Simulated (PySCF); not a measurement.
# Arsine (AsH₃): electronic excitations at several levels of theory, part 1 of 2

Aim: compute the electronic excitations of Arsine (AsH₃) (`[AsH3]`) at several levels, and see how far they spread and what each costs.

The runs use PySCF 2.14.0, with density-fitted response routines of our own; the level of theory stands in each step. All values are computed, except where a source is named. Atoms count from 0, in the outputs and in this text.

**The experiment to reproduce.**

NIST CCCBDB Release 22 (SRD 101), experimental dipoles reports, for the gas: dipole moment 0.2 D.

From NIST CCCBDB Release 22 (SRD 101), experimental polarizabilities, for the gas: polarisability 5.468 Å³.

How close the calculation comes is told below.

## 1. The molecule as given

4 atoms, charge 0, multiplicity 1; geometry from: GFN2-xTB. The atoms were then displaced at random by about 0.03 Å, so the start is not that level's minimum.

Bonds of the start (Å): As0–H1 1.51, As0–H2 1.61, As0–H3 1.54.

## 2. Geometry optimisation at PBE0-D3(BJ)/def2-SVP

The job: settings as JSON, then the geometry in Å.

```
{"job": {"xc": "PBE0", "basis": "def2-SVP", "d3": "d3bj", "grid": 1, "shake": 0.03, "kind": "geom"}, "charge": 0, "multiplicity": 1}
As     0.072410    -0.088020     0.657530
H     -0.738380    -0.979670    -0.250340
H     -0.537860     1.113860    -0.229640
H      1.307590    -0.127060    -0.253730
```

Launch:

```console
OMP_NUM_THREADS=1 python probes_run.py task.json out
```

The driver reads the jobs from task.json and runs them one after another.

Output:

```text
step   0  E = -2237.10494174  max force = 0.025747
step   1  E = -2237.10854544  max force = 0.004888
step   2  E = -2237.10863717  max force = 0.001006
step   3  E = -2237.10864243  max force = 0.000069
optimisation converged
```

Wall time 3.6 s (1 thread of Arm Neoverse N1, shared host); peak memory 0.24 GiB.

Along the way:

| step | energy from step 0 (eV) | largest force component (eV/Å) |
| --- | --- | --- |
| 0 | 0.0000 | 1.3240 |
| 1 | -0.0981 | 0.2514 |
| 2 | -0.1006 | 0.0517 |
| 3 | -0.1007 | 0.0035 |

Close pairs (by a distance rule), those that changed most:

| bond | before (Å) | after (Å) | change (Å) |
| --- | --- | --- | --- |
| As0–H2 | 1.614 | 1.525 | -0.089 |
| As0–H1 | 1.509 | 1.525 | +0.016 |
| As0–H3 | 1.535 | 1.525 | -0.010 |

The end geometry stands in the next job.

| at the end point | value |
| --- | --- |
| point group (found at 0.08 Å tolerance) | C3v |
| rotational constants (GHz, main isotopes) | 111.8, 111.7, 104.2 |
| dipole moment (D) | 0.50 |

## 3. TDDFT and polarisability: HF/def2-SVPD

The job: settings as JSON, then the geometry in Å.

```
{"job": {"kind": "uv", "xc": "HF", "basis": "def2-SVPD", "ip": true}, "charge": 0, "multiplicity": 1}
As     0.037315    -0.038134     0.617511
H     -0.715955    -1.043446    -0.246865
H     -0.500254     1.139167    -0.189432
H      1.282654    -0.138477    -0.257395
```

Level: TDDFT HF/def2-SVPD, vertical, gas phase, core orbitals frozen in the response.

Output:

```text
final grid: 29192 points
cycle   1  E = -2235.6393193434  dE = -1.026e+00  |g| = 1.484e-01  |ddm| = 1.801e+00
cycle   2  E = -2235.6507034604  dE = -1.138e-02  |g| = 4.651e-02  |ddm| = 2.553e-01
cycle   3  E = -2235.6518639625  dE = -1.161e-03  |g| = 1.838e-02  |ddm| = 1.584e-01
cycle   4  E = -2235.6520281148  dE = -1.642e-04  |g| = 4.607e-03  |ddm| = 5.452e-02
cycle   5  E = -2235.6520407878  dE = -1.267e-05  |g| = 1.179e-03  |ddm| = 1.091e-02
cycle   6  E = -2235.6520420538  dE = -1.266e-06  |g| = 1.756e-04  |ddm| = 5.211e-03
cycle   7  E = -2235.6520420740  dE = -2.024e-08  |g| = 2.938e-05  |ddm| = 6.941e-04
cycle   8  E = -2235.6520420744  dE = -4.266e-10  |g| = 3.672e-06  |ddm| = 1.045e-04
converged SCF energy = -2235.6520420744

Static polarisability (au): isotropic 34.017, principal 34.000 34.008 34.043

Singlet excitations
state   eV       nm        f      main configurations
  1   7.4554    166.3   0.11191   H->L+1 0.85
  2   7.4557    166.3   0.11190   H->L+2 0.85
  3   7.4782    165.8   0.18850   H->L 0.97
  4   9.9866    124.2   0.00000   H-1->L+2 0.45, H-2->L+1 0.45
  5  10.0488    123.4   0.00768   H->L+3 0.82
  6  10.0492    123.4   0.00779   H->L+4 0.82
  7  10.2767    120.6   0.10001   H->L+5 0.79, H-1->L+1 0.10, H-2->L+2 0.10
  8  10.3700    119.6   0.36378   H-1->L 0.84
  9  10.3705    119.6   0.36275   H-2->L 0.84
 10  10.7672    115.1   0.29872   H-1->L+1 0.29, H-2->L+2 0.29, H-2->L+1 0.13

Triplet excitations (Tamm-Dancoff, eV): 5.6175 5.6182 6.8026 8.1694
Vertical ionisation energy (delta-SCF) = 9.4119 eV
```

Run time: 0.96 s. Hardware: 1 thread of Arm Neoverse N1, shared host; peak memory 0.24 GiB.

Frontier orbitals and where they lie:

| orbital | eV | atoms |
| --- | --- | --- |
| HOMO−3 | -22.52 | As0 50 %, H1 17 %, H2 17 % |
| HOMO−2 | -13.43 | As0 48 %, H1 28 %, H2 21 % |
| HOMO−1 | -13.43 | As0 48 %, H3 31 %, H2 14 % |
| HOMO | -10.35 | As0 73 %, H2 9 %, H3 9 % |
| LUMO | 2.61 | As0 72 %, H3 9 %, H2 9 % |
| LUMO+1 | 3.49 | As0 68 %, H3 15 %, H2 11 % |
| LUMO+2 | 3.49 | As0 68 %, H1 15 %, H2 11 % |

With each of the 10 states as a Gaussian band of 0.4 eV half-width at 1/e, the curve within the window shown has maxima at 166 nm (ε 17,000), 119 nm (ε 38,000) L/(mol cm). Beyond the last state computed it falls off for lack of states. The curve at chosen wavelengths:

(nm, ε (L/mol/cm)): (112, 8387), (115, 23324), (117, 33780), (120, 37130), (123, 21633), (126, 6744), (128, 2283), (131, 308), (134, 29), (136, 5), (139, 0), (142, 1), (145, 11), (147, 49), (150, 313), (153, 1335), (156, 3953), (158, 6782), (161, 11867), (164, 15809), (166, 16681), (169, 14992), (172, 10986), (175, 6703), (177, 4396), (180, 2059)

Ground-state properties from the same run:

| property | computed | measured |
| --- | --- | --- |
| dipole moment (D) | 0.37 | 0.20 |
| polarisability (Å³) | 5.04 | 5.47 |
| HOMO–LUMO gap (eV) | 12.96 | – |
| −ε(HOMO) (eV) | 10.35 | – |

Measured: gas; NIST CCCBDB Release 22 (SRD 101), experimental dipoles; gas; NIST CCCBDB Release 22 (SRD 101), experimental polarizabilities.

## 4. Ultraviolet spectrum: LDA/def2-SVPD

The job: settings as JSON, then the geometry in Å.

```
{"job": {"kind": "uv", "xc": "LDA", "basis": "def2-SVPD", "ip": true}, "charge": 0, "multiplicity": 1}
As     0.037315    -0.038134     0.617511
H     -0.715955    -1.043446    -0.246865
H     -0.500254     1.139167    -0.189432
H      1.282654    -0.138477    -0.257395
```

With the program's defaults for keys left out, this is: TDDFT LDA/def2-SVPD, vertical, gas phase, core orbitals frozen in the response.

Output:

```text
coarse grid: 14752 points
cycle   1  E = -2234.0584782771  dE = -8.553e-01  |g| = 3.062e-01  |ddm| = 1.940e+00
cycle   2  E = -2234.0624064168  dE = -3.928e-03  |g| = 2.454e-01  |ddm| = 7.249e-01
cycle   3  E = -2234.0701686370  dE = -7.762e-03  |g| = 1.929e-02  |ddm| = 2.588e-01
cycle   4  E = -2234.0703246918  dE = -1.561e-04  |g| = 5.747e-03  |ddm| = 3.769e-02
cycle   5  E = -2234.0703346468  dE = -9.955e-06  |g| = 1.444e-03  |ddm| = 1.525e-02
final grid: 29192 points
cycle   6  E = -2234.0703430323  dE =  7.865e-08  |g| = 1.896e-03  |ddm| = 5.572e-03
cycle   7  E = -2234.0703427298  dE =  3.025e-07  |g| = 2.549e-03  |ddm| = 6.736e-03
cycle   8  E = -2234.0703435682  dE = -8.384e-07  |g| = 1.314e-04  |ddm| = 3.623e-03
cycle   9  E = -2234.0703435751  dE = -6.980e-09  |g| = 2.207e-05  |ddm| = 2.526e-04
cycle  10  E = -2234.0703435754  dE = -2.210e-10  |g| = 1.819e-07  |ddm| = 4.438e-05
converged SCF energy = -2234.0703435754

Static polarisability (au): isotropic 36.051, principal 35.656 35.664 36.833

Singlet excitations
state   eV       nm        f      main configurations
  1   6.5382    189.6   0.14236   H->L 0.76, H->L+2 0.20
  2   7.0158    176.7   0.05552   H->L+1 0.77, H->L 0.10
  3   7.0163    176.7   0.05550   H->L+2 0.67, H->L+1 0.13, H->L 0.12
  4   8.6521    143.3   0.00000   H-2->L+1 0.31, H-1->L+2 0.28, H-1->L+1 0.18
  5   8.7564    141.6   0.08392   H-2->L 0.45, H-1->L 0.38, H-1->L+1 0.13
  6   8.7571    141.6   0.08419   H-2->L 0.32, H-1->L+2 0.23, H-2->L+2 0.20
  7   9.1261    135.9   0.00217   H->L+3 0.70, H-1->L 0.09
  8   9.1264    135.9   0.00219   H->L+4 0.70
  9   9.2890    133.5   0.02253   H->L+5 0.63, H-1->L+1 0.11, H-2->L+2 0.10
 10   9.7452    127.2   0.46657   H->L+3 0.21, H-1->L 0.19, H-2->L+1 0.15

Triplet excitations (Tamm-Dancoff, eV): 5.9649 5.9657 6.2066 7.9022
Vertical ionisation energy (delta-SCF) = 10.5648 eV
```

Run time: 3.1 s. Hardware: 1 thread of Arm Neoverse N1, shared host; peak memory 0.25 GiB.

Key values: HOMO -6.76 eV, LUMO -0.36 eV; lowest singlet 6.54 eV.

## 5. Excited states and response: PBE/def2-SVPD

The job: settings as JSON, then the geometry in Å.

```
{"job": {"kind": "uv", "xc": "PBE", "basis": "def2-SVPD", "ip": true}, "charge": 0, "multiplicity": 1}
As     0.037315    -0.038134     0.617511
H     -0.715955    -1.043446    -0.246865
H     -0.500254     1.139167    -0.189432
H      1.282654    -0.138477    -0.257395
```

Method: TDDFT PBE/def2-SVPD, vertical, gas phase, core orbitals frozen in the response.

Output:

```text
coarse grid: 14752 points
cycle   1  E = -2237.0322136018  dE = -8.601e-01  |g| = 2.637e-01  |ddm| = 1.935e+00
cycle   2  E = -2237.0359541900  dE = -3.741e-03  |g| = 2.158e-01  |ddm| = 6.178e-01
cycle   3  E = -2237.0400978112  dE = -4.144e-03  |g| = 1.142e-02  |ddm| = 1.900e-01
cycle   4  E = -2237.0401384682  dE = -4.066e-05  |g| = 2.829e-03  |ddm| = 3.629e-02
cycle   5  E = -2237.0401404782  dE = -2.010e-06  |g| = 4.188e-04  |ddm| = 4.839e-03
final grid: 29192 points
cycle   6  E = -2237.0401535444  dE =  3.852e-08  |g| = 5.893e-04  |ddm| = 2.411e-03
cycle   7  E = -2237.0401534421  dE =  1.024e-07  |g| = 8.928e-04  |ddm| = 2.411e-03
cycle   8  E = -2237.0401536606  dE = -2.185e-07  |g| = 5.191e-05  |ddm| = 1.386e-03
cycle   9  E = -2237.0401536615  dE = -9.090e-10  |g| = 2.751e-06  |ddm| = 7.453e-05
converged SCF energy = -2237.0401536615

Static polarisability (au): isotropic 35.440, principal 35.067 35.074 36.179

Singlet excitations
state   eV       nm        f      main configurations
  1   6.5792    188.4   0.13818   H->L+2 0.99
  2   7.0146    176.8   0.06114   H->L 0.91
  3   7.0150    176.7   0.06112   H->L+1 0.91
  4   8.6903    142.7   0.00000   H-2->L 0.44, H-1->L+1 0.44
  5   8.8320    140.4   0.06908   H-1->L+2 0.40, H-2->L+2 0.40
  6   8.8327    140.4   0.06934   H-1->L+2 0.42, H-2->L+2 0.41
  7   9.1708    135.2   0.00586   H->L+3 0.68, H-2->L+1 0.08, H-1->L 0.08
  8   9.1711    135.2   0.00588   H->L+4 0.68
  9   9.3156    133.1   0.01876   H->L+5 0.61, H-2->L+1 0.16, H-1->L 0.16
 10   9.8004    126.5   0.45917   H->L+3 0.24, H-2->L+1 0.18, H-1->L 0.18

Triplet excitations (Tamm-Dancoff, eV): 5.7756 5.7763 6.1805 7.7458
Vertical ionisation energy (delta-SCF) = 10.3809 eV
```

Run time: 4.5 s. Hardware: 1 thread of Arm Neoverse N1, shared host; peak memory 0.25 GiB.

Key values: HOMO -6.67 eV, LUMO -0.26 eV; lowest singlet 6.58 eV.

## 6. Excited states and response: B3LYP/def2-SVPD

The job: settings as JSON, then the geometry in Å.

```
{"job": {"kind": "uv", "xc": "B3LYP", "basis": "def2-SVPD", "ip": true}, "charge": 0, "multiplicity": 1}
As     0.037315    -0.038134     0.617511
H     -0.715955    -1.043446    -0.246865
H     -0.500254     1.139167    -0.189432
H      1.282654    -0.138477    -0.257395
```

Method: TDDFT B3LYP/def2-SVPD, vertical, gas phase, core orbitals frozen in the response.

Output:

```text
coarse grid: 14752 points
cycle   1  E = -2237.4280110195  dE = -8.934e-01  |g| = 2.019e-01  |ddm| = 1.867e+00
cycle   2  E = -2237.4304698428  dE = -2.459e-03  |g| = 1.477e-01  |ddm| = 4.780e-01
cycle   3  E = -2237.4322942286  dE = -1.824e-03  |g| = 8.277e-03  |ddm| = 1.158e-01
cycle   4  E = -2237.4323076640  dE = -1.344e-05  |g| = 3.491e-03  |ddm| = 2.806e-02
cycle   5  E = -2237.4323105670  dE = -2.903e-06  |g| = 7.222e-04  |ddm| = 7.651e-03
final grid: 29192 points
cycle   6  E = -2237.4323169521  dE = -3.695e-08  |g| = 7.070e-04  |ddm| = 2.340e-03
cycle   7  E = -2237.4323169563  dE = -4.231e-09  |g| = 7.974e-04  |ddm| = 2.483e-03
cycle   8  E = -2237.4323171228  dE = -1.665e-07  |g| = 7.130e-05  |ddm| = 1.299e-03
cycle   9  E = -2237.4323171240  dE = -1.186e-09  |g| = 2.294e-06  |ddm| = 8.523e-05
cycle  10  E = -2237.4323171240  dE =  9.095e-13  |g| = 2.376e-07  |ddm| = 6.292e-06
converged SCF energy = -2237.4323171240

Static polarisability (au): isotropic 34.946, principal 34.663 34.670 35.505

Singlet excitations
state   eV       nm        f      main configurations
  1   6.7401    184.0   0.14487   H->L 0.99
  2   7.1098    174.4   0.06920   H->L+1 0.90
  3   7.1102    174.4   0.06918   H->L+2 0.90
  4   8.9318    138.8   0.00000   H-2->L+1 0.47, H-1->L+2 0.46
  5   9.1255    135.9   0.08194   H-2->L 0.46, H-1->L 0.40
  6   9.1261    135.9   0.08224   H-1->L 0.46, H-2->L 0.39
  7   9.3675    132.4   0.00149   H->L+3 0.74
  8   9.3678    132.4   0.00151   H->L+4 0.74
  9   9.5421    129.9   0.02115   H->L+5 0.63, H-2->L+2 0.17, H-1->L+1 0.17
 10   9.9723    124.3   0.48242   H->L+3 0.21, H-1->L+1 0.18, H-2->L+2 0.18

Triplet excitations (Tamm-Dancoff, eV): 5.8561 5.8568 6.3583 7.9039
Vertical ionisation energy (delta-SCF) = 10.5102 eV
```

Wall time 3.8 s (1 thread of Arm Neoverse N1, shared host); peak memory 0.28 GiB.

In short: HOMO -7.61 eV, LUMO 0.14 eV; lowest singlet 6.74 eV.

## 7. TDDFT and polarisability: PBE0/def2-SVPD

The job: settings as JSON, then the geometry in Å.

```
{"job": {"kind": "uv", "xc": "PBE0", "basis": "def2-SVPD", "ip": true}, "charge": 0, "multiplicity": 1}
As     0.037315    -0.038134     0.617511
H     -0.715955    -1.043446    -0.246865
H     -0.500254     1.139167    -0.189432
H      1.282654    -0.138477    -0.257395
```

With the program's defaults for keys left out, this is: TDDFT PBE0/def2-SVPD, vertical, gas phase, core orbitals frozen in the response.

Output:

```text
coarse grid: 14752 points
cycle   1  E = -2237.1056489907  dE = -9.054e-01  |g| = 1.667e-01  |ddm| = 1.876e+00
cycle   2  E = -2237.1078907479  dE = -2.242e-03  |g| = 1.113e-01  |ddm| = 4.180e-01
cycle   3  E = -2237.1091588085  dE = -1.268e-03  |g| = 5.619e-03  |ddm| = 8.911e-02
cycle   4  E = -2237.1091650294  dE = -6.221e-06  |g| = 2.811e-03  |ddm| = 1.959e-02
final grid: 29192 points
cycle   5  E = -2237.1091765958  dE = -3.390e-07  |g| = 3.191e-03  |ddm| = 1.013e-02
cycle   6  E = -2237.1091765601  dE =  3.572e-08  |g| = 3.506e-03  |ddm| = 9.957e-03
cycle   7  E = -2237.1091780688  dE = -1.509e-06  |g| = 9.227e-05  |ddm| = 4.662e-03
cycle   8  E = -2237.1091780719  dE = -3.118e-09  |g| = 2.144e-06  |ddm| = 2.484e-04
cycle   9  E = -2237.1091780719  dE = -3.638e-12  |g| = 7.096e-07  |ddm| = 1.004e-05
converged SCF energy = -2237.1091780719

Static polarisability (au): isotropic 34.836, principal 34.554 34.562 35.393

Singlet excitations
state   eV       nm        f      main configurations
  1   6.9244    179.1   0.15313   H->L 0.99
  2   7.1838    172.6   0.07317   H->L+1 0.91
  3   7.1843    172.6   0.07314   H->L+2 0.91
  4   9.0740    136.6   0.00000   H-2->L+1 0.46, H-1->L+2 0.46
  5   9.3571    132.5   0.07820   H-2->L 0.46, H-1->L 0.28
  6   9.3579    132.5   0.07857   H-1->L 0.45, H-2->L 0.28
  7   9.4768    130.8   0.00542   H->L+3 0.69, H-1->L 0.12
  8   9.4772    130.8   0.00542   H->L+4 0.69, H-2->L 0.12
  9   9.6102    129.0   0.03417   H->L+5 0.67, H-1->L+1 0.15, H-2->L+2 0.15
 10  10.1017    122.7   0.50133   H->L+3 0.18, H-1->L+1 0.18, H-2->L+2 0.18

Triplet excitations (Tamm-Dancoff, eV): 5.8161 5.8168 6.4841 7.9357
Vertical ionisation energy (delta-SCF) = 10.3842 eV
```

It took 3.7 s on 1 thread of Arm Neoverse N1, shared host; peak memory 0.28 GiB.

This run: HOMO -7.79 eV, LUMO 0.47 eV; lowest singlet 6.92 eV.

## 8. TDDFT and polarisability: BHandHLYP/def2-SVPD

The job: settings as JSON, then the geometry in Å.

```
{"job": {"kind": "uv", "xc": "BHandHLYP", "basis": "def2-SVPD", "ip": true}, "charge": 0, "multiplicity": 1}
As     0.037315    -0.038134     0.617511
H     -0.715955    -1.043446    -0.246865
H     -0.500254     1.139167    -0.189432
H      1.282654    -0.138477    -0.257395
```

With the program's defaults for keys left out, this is: TDDFT BHandHLYP/def2-SVPD, vertical, gas phase, core orbitals frozen in the response.

Output:

```text
coarse grid: 14752 points
cycle   1  E = -2237.3605331637  dE = -9.442e-01  |g| = 1.319e-01  |ddm| = 1.810e+00
cycle   2  E = -2237.3639603306  dE = -3.427e-03  |g| = 7.060e-02  |ddm| = 3.366e-01
cycle   3  E = -2237.3645367207  dE = -5.764e-04  |g| = 8.899e-03  |ddm| = 7.351e-02
cycle   4  E = -2237.3645586925  dE = -2.197e-05  |g| = 3.647e-03  |ddm| = 2.890e-02
cycle   5  E = -2237.3645622963  dE = -3.604e-06  |g| = 4.112e-04  |ddm| = 7.090e-03
final grid: 29192 points
cycle   6  E = -2237.3645669460  dE = -6.353e-08  |g| = 2.675e-04  |ddm| = 1.350e-03
cycle   7  E = -2237.3645669547  dE = -8.745e-09  |g| = 2.348e-04  |ddm| = 7.533e-04
cycle   8  E = -2237.3645669618  dE = -7.112e-09  |g| = 1.395e-05  |ddm| = 3.243e-04
cycle   9  E = -2237.3645669620  dE = -1.141e-10  |g| = 3.986e-06  |ddm| = 3.333e-05
converged SCF energy = -2237.3645669620

Static polarisability (au): isotropic 34.309, principal 34.145 34.153 34.630

Singlet excitations
state   eV       nm        f      main configurations
  1   7.0631    175.5   0.15719   H->L 0.99
  2   7.2739    170.5   0.08311   H->L+1 0.89
  3   7.2743    170.4   0.08308   H->L+2 0.89
  4   9.3634    132.4   0.00000   H-2->L+1 0.48, H-1->L+2 0.47
  5   9.6521    128.5   0.06142   H-1->L 0.70, H->L+3 0.17, H->L+4 0.10
  6   9.6524    128.4   0.06151   H-2->L 0.70, H->L+4 0.17, H->L+3 0.10
  7   9.6867    128.0   0.05297   H->L+4 0.55, H-2->L 0.12, H-1->L+1 0.09
  8   9.6870    128.0   0.05477   H->L+3 0.54, H-1->L 0.12, H-1->L+2 0.09
  9   9.8710    125.6   0.04190   H->L+5 0.69, H-2->L+2 0.15, H-1->L+1 0.15
 10  10.2880    120.5   0.49560   H-1->L+1 0.19, H-2->L+2 0.19, H->L+3 0.14

Triplet excitations (Tamm-Dancoff, eV): 5.8713 5.8720 6.6359 8.0904
Vertical ionisation energy (delta-SCF) = 10.3543 eV
```

Wall time 3.8 s (1 thread of Arm Neoverse N1, shared host); peak memory 0.28 GiB.

This run: HOMO -8.80 eV, LUMO 0.98 eV; lowest singlet 7.06 eV.

## 9. TDDFT and polarisability: CAM-B3LYP/def2-SVPD

The job: settings as JSON, then the geometry in Å.

```
{"job": {"kind": "uv", "xc": "CAM-B3LYP", "basis": "def2-SVPD", "ip": true}, "charge": 0, "multiplicity": 1}
As     0.037315    -0.038134     0.617511
H     -0.715955    -1.043446    -0.246865
H     -0.500254     1.139167    -0.189432
H      1.282654    -0.138477    -0.257395
```

Method: TDDFT CAM-B3LYP/def2-SVPD, vertical, gas phase, core orbitals frozen in the response.

Output:

```text
coarse grid: 14752 points
cycle   1  E = -2237.4980515483  dE = -9.480e-01  |g| = 2.005e-01  |ddm| = 1.827e+00
cycle   2  E = -2237.5017948935  dE = -3.743e-03  |g| = 1.426e-01  |ddm| = 3.870e-01
cycle   3  E = -2237.5034399432  dE = -1.645e-03  |g| = 1.239e-02  |ddm| = 1.360e-01
cycle   4  E = -2237.5034808299  dE = -4.089e-05  |g| = 4.574e-03  |ddm| = 3.726e-02
cycle   5  E = -2237.5034889038  dE = -8.074e-06  |g| = 3.962e-04  |ddm| = 1.025e-02
final grid: 29192 points
cycle   6  E = -2237.5034913921  dE = -1.083e-07  |g| = 2.154e-04  |ddm| = 1.326e-03
cycle   7  E = -2237.5034914029  dE = -1.081e-08  |g| = 2.023e-04  |ddm| = 6.677e-04
cycle   8  E = -2237.5034914078  dE = -4.931e-09  |g| = 1.859e-05  |ddm| = 2.698e-04
cycle   9  E = -2237.5034914081  dE = -3.351e-10  |g| = 6.871e-06  |ddm| = 7.277e-05
converged SCF energy = -2237.5034914081

Static polarisability (au): isotropic 34.625, principal 34.419 34.427 35.029

Singlet excitations
state   eV       nm        f      main configurations
  1   6.8921    179.9   0.14800   H->L 0.99
  2   7.1672    173.0   0.07197   H->L+1 0.89
  3   7.1676    173.0   0.07195   H->L+2 0.89
  4   9.0937    136.3   0.00000   H-2->L+1 0.47, H-1->L+2 0.47
  5   9.3625    132.4   0.09187   H-2->L 0.48, H-1->L 0.40
  6   9.3630    132.4   0.09219   H-1->L 0.48, H-2->L 0.40
  7   9.5301    130.1   0.00051   H->L+3 0.76
  8   9.5304    130.1   0.00048   H->L+4 0.76
  9   9.7371    127.3   0.03033   H->L+5 0.66, H-2->L+2 0.16, H-1->L+1 0.16
 10  10.1030    122.7   0.49781   H-1->L+1 0.18, H-2->L+2 0.18, H->L+3 0.17

Triplet excitations (Tamm-Dancoff, eV): 5.8741 5.8748 6.4963 8.0064
Vertical ionisation energy (delta-SCF) = 10.4865 eV
```

It took 4.5 s on 1 thread of Arm Neoverse N1, shared host; peak memory 0.28 GiB.

This run: HOMO -9.10 eV, LUMO 1.13 eV; lowest singlet 6.89 eV.

## 10. Ultraviolet spectrum: wB97X-D/def2-SVPD

The job: settings as JSON, then the geometry in Å.

```
{"job": {"kind": "uv", "xc": "wB97X-D", "basis": "def2-SVPD", "ip": true}, "charge": 0, "multiplicity": 1}
As     0.037315    -0.038134     0.617511
H     -0.715955    -1.043446    -0.246865
H     -0.500254     1.139167    -0.189432
H      1.282654    -0.138477    -0.257395
```

Method: TDDFT wB97X-D/def2-SVPD, vertical, gas phase, core orbitals frozen in the response.

Output:

```text
coarse grid: 14752 points
cycle   1  E = -2237.4439804537  dE = -9.739e-01  |g| = 1.770e-01  |ddm| = 1.836e+00
cycle   2  E = -2237.4484353966  dE = -4.455e-03  |g| = 1.189e-01  |ddm| = 3.102e-01
cycle   3  E = -2237.4496706190  dE = -1.235e-03  |g| = 1.357e-02  |ddm| = 1.263e-01
cycle   4  E = -2237.4497369272  dE = -6.631e-05  |g| = 4.496e-03  |ddm| = 4.327e-02
cycle   5  E = -2237.4497473545  dE = -1.043e-05  |g| = 6.983e-04  |ddm| = 1.040e-02
cycle   6  E = -2237.4497477597  dE = -4.052e-07  |g| = 1.373e-04  |ddm| = 3.015e-03
final grid: 29192 points
cycle   7  E = -2237.4499713805  dE = -2.431e-07  |g| = 3.775e-04  |ddm| = 1.703e-03
cycle   8  E = -2237.4499713921  dE = -1.161e-08  |g| = 3.020e-04  |ddm| = 8.120e-04
cycle   9  E = -2237.4499713997  dE = -7.642e-09  |g| = 2.134e-05  |ddm| = 3.264e-04
cycle  10  E = -2237.4499714001  dE = -3.470e-10  |g| = 6.151e-06  |ddm| = 9.304e-05
converged SCF energy = -2237.4499714001

Static polarisability (au): isotropic 35.048, principal 34.727 34.734 35.685

Singlet excitations
state   eV       nm        f      main configurations
  1   7.0128    176.8   0.17362   H->L 0.99
  2   7.1984    172.2   0.07805   H->L+1 0.88
  3   7.2001    172.2   0.07806   H->L+2 0.88
  4   9.1339    135.7   0.00000   H-2->L+1 0.46, H-1->L+2 0.46
  5   9.4863    130.7   0.08004   H-2->L 0.50, H->L+5 0.20, H-1->L+1 0.13
  6   9.4871    130.7   0.08076   H-1->L 0.50, H->L+4 0.20, H-1->L+2 0.13
  7   9.5807    129.4   0.02407   H->L+4 0.55, H-1->L 0.37
  8   9.5814    129.4   0.02391   H->L+5 0.55, H-2->L 0.37
  9   9.6777    128.1   0.05215   H->L+3 0.73, H-1->L+1 0.12, H-2->L+2 0.12
 10  10.1472    122.2   0.51381   H-1->L+2 0.30, H-2->L+1 0.30, H->L+4 0.17

Triplet excitations (Tamm-Dancoff, eV): 6.0345 6.0360 6.8008 8.2283
Vertical ionisation energy (delta-SCF) = 10.4780 eV
```

It took 4.4 s on 1 thread of Arm Neoverse N1, shared host; peak memory 0.28 GiB.

This run: HOMO -9.63 eV, LUMO 2.06 eV; lowest singlet 7.01 eV.

(Continued in part 2 of 2.)
